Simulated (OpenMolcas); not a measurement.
# Co⁴⁺ among point charges: CASSCF and CASPT2 levels and susceptibility

Aim: the splitting of the states of Co⁴⁺ in the field of 2 point charges, its lowest levels with spin-orbit coupling and its magnetic susceptibility.

Program: OpenMolcas 26.06. Level of theory: state-averaged CASSCF and CASPT2, spin-orbit coupling by RASSI with atomic mean-field integrals. These are calculated values, not measurements, unless marked.

### Step 1. The system

| Quantity | Value |
| --- | --- |
| Species | Co⁴⁺ (cobalt, Z = 27, 23 electrons) |
| Basis | ANO-RCC-VTZP [6s5p3d2f1g], 59 functions |
| Scalar Hamiltonian | DKH2, point nucleus |
| Inactive shells | 1s 2s 2p 3s 3p |
| Active space | 5 electrons in 5 orbitals (3d) |
| Some configurations of this space | 3d⁵ |
| Orbitals | optimised for each spin and parity, averaged over all roots |

The outer shells:

3d5
```
3d [↑ ][↑ ][↑ ][↑ ][↑ ]
```

The ion sits among 2 point charges of -0.98 e arranged as a linear pair (D∞h), 2.13 Å from the ion.

The work runs as a chain of OpenMolcas steps in one folder; each step below is one input file. Labels, J, g values, rates, χT and fits are worked out afterwards by a script from the matrices that RASSI stores. The input lists half of the charges; inversion (Group=XYZ) makes the rest.

### Step 2. GATEWAY and SEWARD: basis and integrals

Input file a.inp:

```
&GATEWAY
Coord
1

Co 0.0 0.0 0.0
Basis=ANO-RCC-VTZP
Group=XYZ
NoMove
AngMom=0.0 0.0 0.0
AMFI
XField
1 Angstrom 0
0.000000 0.000000 2.130000 -0.980000
&SEWARD
```

Launch:

```
> OMP_NUM_THREADS=1 MOLCAS_MEM=1689 MOLCAS_PROJECT=a pymolcas a.inp > a.log
```

Log:

```text
Basis set label: CO.ANO-RCC...6S5P3D2F1G.

      Electronic valence basis set:
      ------------------
      Associated Effective Charge  27.000000 au
      Associated Actual Charge     27.000000 au
      Nuclear Model: Point charge

      Shell  nPrim  nBasis  Cartesian Spherical Contaminant
         s      21       6        X
         p      15       5        X
         d      10       3                 X
         f       6       2                 X
         g       4       1                 X
                  Relativistic Douglas-Kroll-Hess integrals:
                    - DKH order of Hamiltonian: 2
                    - DKH order of Properties : 0
                  Atomic mean-field integrals
```

### Step 3. CASSCF: sextets of even parity, 1 root

Input file a.inp:

```
&RASSCF
FileOrb=start.orb
Symmetry=1
Spin=6
nActEl=5 0 0
Inactive=3 6
Ras2=5 0
CIRoot=1 1 1
SDav=1
CIMx=300
Iter=120 100
PrWF=0.3
OrbListing=Nothing
MaxOrb=0
>>> COPY $Project.JobIph JOB001
```

start.orb holds the contracted functions of the basis, ordered by shell, or the orbitals of the step before.

Log, shortened:

```text
[...]
      Number of active orbitals                  5
[...]
      Spin quantum number                      2.5
[...]
      Active orbitals                            5   0
[...]
      Number of CSFs                             1
      Number of root(s) required                 1
[...]
      Convergence after  8 iterations
[...]
      Natural orbitals and occupation numbers for root  1
      sym 1:   1.000000   1.000000   1.000000   1.000000   1.000000
::    RASSCF root number  1 Total energy:  -1389.98933804
```

### Step 4. Reference wave functions, quartets of even parity, 24 roots

Input file a.inp:

```
&RASSCF
FileOrb=start.orb
Symmetry=1
Spin=4
nActEl=5 0 0
Inactive=3 6
Ras2=5 0
CIRoot=24 24 1
SDav=24
CIMx=300
Iter=120 100
PrWF=0.3
OrbListing=Nothing
MaxOrb=0
>>> COPY $Project.JobIph JOB002
```

Log, shortened:

```text
[...]
      Number of active orbitals                  5
[...]
      Spin quantum number                      1.5
[...]
      Active orbitals                            5   0
[...]
      Number of CSFs                            24
      Number of root(s) required                24
[...]
      Convergence after  7 iterations
[...]
      Natural orbitals and occupation numbers for root  1
      sym 1:   1.083244   0.916756   1.000000   0.916756   1.083244
      Natural orbitals and occupation numbers for root  2
      sym 1:   1.083244   0.916756   1.000000   0.916756   1.083244
      Natural orbitals and occupation numbers for root  3
      sym 1:   1.000000   1.000000   0.887095   1.000000   1.112905
::    RASSCF root number  1 Total energy:  -1389.79681689
::    RASSCF root number  2 Total energy:  -1389.79681689
::    RASSCF root number  3 Total energy:  -1389.79644878
[...]
::    RASSCF root number 21 Total energy:  -1389.66428794
::    RASSCF root number 22 Total energy:  -1389.66428794
::    RASSCF root number 23 Total energy:  -1389.66241748
::    RASSCF root number 24 Total energy:  -1389.66241748
```

### Step 5. Reference wave functions, doublets of even parity, 75 roots

Input file a.inp:

```
&RASSCF
FileOrb=start.orb
Symmetry=1
Spin=2
nActEl=5 0 0
Inactive=3 6
Ras2=5 0
CIRoot=75 75 1
SDav=75
CIMx=300
Iter=120 100
PrWF=0.3
OrbListing=Nothing
MaxOrb=0
>>> COPY $Project.JobIph JOB003
```

Log, shortened:

```text
[...]
      Number of active orbitals                  5
[...]
      Spin quantum number                      0.5
[...]
      Active orbitals                            5   0
[...]
      Number of CSFs                            75
      Number of root(s) required                75
[...]
      Convergence after  7 iterations
[...]
      Natural orbitals and occupation numbers for root  1
      sym 1:   1.043875   0.973430   0.965390   0.973430   1.043875
      Natural orbitals and occupation numbers for root  2
      sym 1:   1.041279   0.956222   0.962034   0.999384   1.041081
      Natural orbitals and occupation numbers for root  3
      sym 1:   1.041279   0.999384   0.962034   0.956222   1.041081
::    RASSCF root number  1 Total energy:  -1389.71415535
::    RASSCF root number  2 Total energy:  -1389.71412661
::    RASSCF root number  3 Total energy:  -1389.71412661
[...]
::    RASSCF root number 27 Total energy:  -1389.65592220
::    RASSCF root number 28 Total energy:  -1389.65581307
::    RASSCF root number 29 Total energy:  -1389.65581307
::    RASSCF root number 30 Total energy:  -1389.65487109
```

### Step 6. State interaction with spin-orbit coupling

Input file a.inp:

```
&RASSI
NrOfJobIphs=3 1 24 75
1
1 2 3 4 5 6 7 8 9 10 11 12 13 14 15 16 17 18 19 20 21 22 23 24
1 2 3 4 5 6 7 8 9 10 11 12 13 14 15 16 17 18 19 20 21 22 23 24 25 26 27
28 29 30 31 32 33 34 35 36 37 38 39 40 41 42 43 44 45 46 47 48 49 50 51
52 53 54 55 56 57 58 59 60 61 62 63 64 65 66 67 68 69 70 71 72 73 74 75
IphNames
JOB001
JOB002
JOB003
EJob
SpinOrbit
DIPRint=1.0
SOCoupling=1000.0
Subsets=2
Property=9
'ANGMOM' 1 'ANGMOM' 2 'ANGMOM' 3 'MLTPL  1' 1 'MLTPL  1' 2 'MLTPL  1' 3
'AMFI' 1 'AMFI' 2 'AMFI' 3
SOProperty=3
'ANGMOM' 1 'ANGMOM' 2 'ANGMOM' 3
```

Log, shortened:

```text
SPIN-FREE ENERGIES:
  (Shifted by EMIN (a.u.) =      -1389.9893380416)
 SF State       Relative EMIN(au)   Rel lowest level(eV)    D:o, cm**(-1)      L_eff
     1             0.0000000000        0.0000000000              0.0000         0.0
     2             0.1925211547        5.2387675007          42253.5095         4.0
     3             0.1925211547        5.2387675007          42253.5095         4.0
     4             0.1928892599        5.2487841532          42334.2992         4.0
     5             0.1928892599        5.2487841532          42334.2992         4.0
     6             0.1930200759        5.2523438396          42363.0100         4.0
     7             0.1930200759        5.2523438396          42363.0100         4.0
     8             0.1936794672        5.2702867889          42507.7297         4.0
     9             0.1936794672        5.2702867889          42507.7297         4.0
    10             0.1941649698        5.2834979894          42614.2852         4.0
[...]
Eigenvalues of complex Hamiltonian:
   -----------------------------------
  (Shifted by EMIN (a.u.) =      -1389.9893380416)
 SO State       Relative EMIN(au)   Rel lowest level(eV)    D:o, cm**(-1)     J-value
     1            -0.0002338024        0.0000000000              0.0000         1.2
     2            -0.0002338024        0.0000000000              0.0000         1.2
     3            -0.0002324189        0.0000376468              0.3036         2.1
     4            -0.0002324189        0.0000376468              0.3036         2.1
     5            -0.0002317272        0.0000564691              0.4555         2.5
     6            -0.0002317272        0.0000564691              0.4555         2.5
     7             0.1920182238        5.2314441424          42194.4426         1.7
     8             0.1920182238        5.2314441424          42194.4426         1.7
     9             0.1920187999        5.2314598187          42194.5690         2.1
    10             0.1920187999        5.2314598187          42194.5690         2.1
    11             0.1920258141        5.2316506830          42196.1084         2.7
[...]
```

These steps took 21 s in all on 1 thread, shared host.

States without spin-orbit coupling:

| state | degeneracy | E (cm-1) | free-ion L (%) |
| --- | --- | --- | --- |
| 6Sigma | 1 | 0 | S (100) |
| 4Phi | 2 | 42254 | G (99) |
| 4Delta | 2 | 42334 | G (99) |
| 4Gamma | 2 | 42363 | G (100) |
| 4Pi | 2 | 42508 | G (100) |
| 4Sigma | 1 | 42614 | G (100) |
| 4Pi | 2 | 48402 | P (84) |
| 4Sigma | 1 | 48981 | P (100) |
| 4Delta | 2 | 52551 | D (98) |
| 4Sigma | 1 | 52620 | D (100) |
| 4Pi | 2 | 53333 | D (84) |
| 2Sigma | 1 | 60396 | I (100) |
| 2Pi | 2 | 60402 | I (100) |
| 2Delta | 2 | 60419 | I (100) |
| 2H | 2 | 60424 | I (99) |
| doublet | 4 | 60436 | I (100) |
| 2I | 2 | 60517 | I (100) |
| 2Pi | 2 | 68325 | D (80) |
| 2Delta | 2 | 68355 | D (85) |
| 2Sigma | 1 | 68729 | D (100) |
| 2Phi | 2 | 69639 | F (100) |
| 2Sigma | 1 | 69811 | F (100) |
| 2Delta | 2 | 70227 | F (85) |
| 2Pi | 2 | 70267 | F (80) |

With spin-orbit coupling:

```csv
E (cm-1),Degeneracy,2S+1,g
0.0,2,6,0.00 0.00 10.01
0.3,2,6,0.00 0.00 6.01
0.5,2,6,2.00 6.01 6.01
42194,2,4,0.00 0.00 3.95
42195,2,4,0.00 0.00 8.15
42196,2,4,0.00 0.00 11.91
42251,2,4,0.00 0.00 0.59
42281,2,4,0.00 0.00 9.55
42320,2,4,0.00 0.00 4.91
42368,2,4,0.00 0.00 14.00
42382,2,4,0.00 0.00 3.17
42384,2,4,0.00 0.00 1.46
42389,2,4,0.00 0.00 10.10
42393,2,4,0.00 0.00 6.31
42395,2,4,0.27 0.27 1.88
42467,2,4,0.00 0.00 7.98
42484,2,4,0.00 0.00 3.97
42513,2,4,0.31 2.84 2.84
42563,2,4,2.10 2.10 3.58
42604,2,4,1.99 3.53 3.53
42621,2,4,0.00 0.00 5.99
47672,2,4,0.00 0.00 7.95
47991,2,4,0.00 0.00 4.01
48333,2,4,0.25 0.25 0.32
```

The table of states holds 24 of 57 computed; the rest, higher up, is left out. Principal g values are given for doublets only; a zero marks a field direction without first-order Zeeman splitting.

Powder χT (cm³ K/mol): 4.38 at 2 K, 4.38 at 5 K, 4.38 at 10 K, 4.39 at 20 K, 4.39 at 50 K, 4.39 at 100 K, 4.39 at 150 K, 4.39 at 200 K, 4.39 at 250 K, 4.39 at 300 K.

Orbitals of the lowest block (energies include the constant potential of the surroundings):

| shell | space | energy (hartree) | mean occupation | ⟨r²⟩ (bohr²) |
| --- | --- | --- | --- | --- |
| 1s | inactive | -287.5107 | 2.000 | 0.00421 |
| 2s | inactive | -37.2569 | 2.000 | 0.0761 |
| 2p | inactive | -32.0252 | 6.000 | 0.0618 |
| 3s | inactive | -6.3280 | 2.000 | 0.682 |
| 3p | inactive | -4.7096 | 6.000 | 0.744 |
| 3d | RAS2 |  | 5.000 | 0.934 |

(Continued in part 2 of 2.)
